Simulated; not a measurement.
Runs of the program on K2CuBr2F2. The structure is tetragonal, space group P4/mmm (No. 123). Conventional cell: a = 5.029 Å, b = 5.029 Å, c = 6.635 Å, α = 90.00°, β = 90.00°, γ = 90.00°. Around Br (site symmetry mmm) lie 2 Cu at 2.51 Å. Around Cu (site symmetry 4/mmm) lie 4 Br at 2.51 Å. K (site symmetry mmm) is surrounded by 4 F at 2.51 Å. F (site symmetry 4/mmm) is surrounded by 4 K at 2.51 Å. F (site symmetry 4/mmm) has 4 K at 2.51 Å as nearest neighbours. The cell comes from a database or a generator and needn't be the stable form of this composition.

| task | level | cell | cutoff (eV) | smearing | broadening | gap on the mesh (eV) | pressure (GPa) |
| --- | --- | --- | --- | --- | --- | --- | --- |
| single point | PBEsol+D4 | as given | 420 | gaussian 0.05 eV | - | none | -1.7 |
| optical spectrum | r2SCAN | as given | 500 | gaussian 0.1 eV | 0.1 eV | none | - |
| single point | revPBE+D3(BJ) | volume scaled by 0.96 | 420 | fermi-dirac 0.05 eV | - | none | 1.5 |
| single point | PBEsol | as given | 420 | gaussian 0.02 eV | - | none | (a) |

Alike in all rows: potentials or basis built-in PAW; no spin polarisation; k mesh 5 × 5 × 4.

Question: Estimate the missing entries.

Answer: (a) -1.2.

Caveats: an odd number of electrons without spin polarisation forces a metal; a magnetic or distorted state may lie lower; the run has no spin polarisation; semilocal functionals often make such compounds metallic where correlation or magnetic order opens a gap, which also shifts bond lengths; the PAW data sets come from PBE, with cores solved anew for the run's functional, which leaves a small shift of forces and pressure; pairwise dispersion overbinds metals, which lowers pressure and volume (some runs); spectra need much finer meshes, so this one isn't converged (some runs).

A k mesh can miss the band edges, and the runs leave out spin-orbit coupling on Br.

A gap of «none» marks a metal or a gap under the smearing width.

Runs at the PBE level aren't shown here.

Time and hardware: 4 timed runs behind this (inputs of 7 atoms) took 2.9 s to 4.3 min of wall time each, on 4 threads of Arm Neoverse V1 or Arm Neoverse V2. For example: PBEsol+D4 single point, 2.9 s; revPBE+D3(BJ) single point, 3.3 s; PBEsol single point, 3.9 s. Launch command: `dft run input.yaml --threads 4 --pin off --max-ram 11264MiB --backend cpu --events-out ev --progress --plain --runs-dir out`. This isn't a like-for-like benchmark. The hosts were shared with other jobs. The program was a development build.
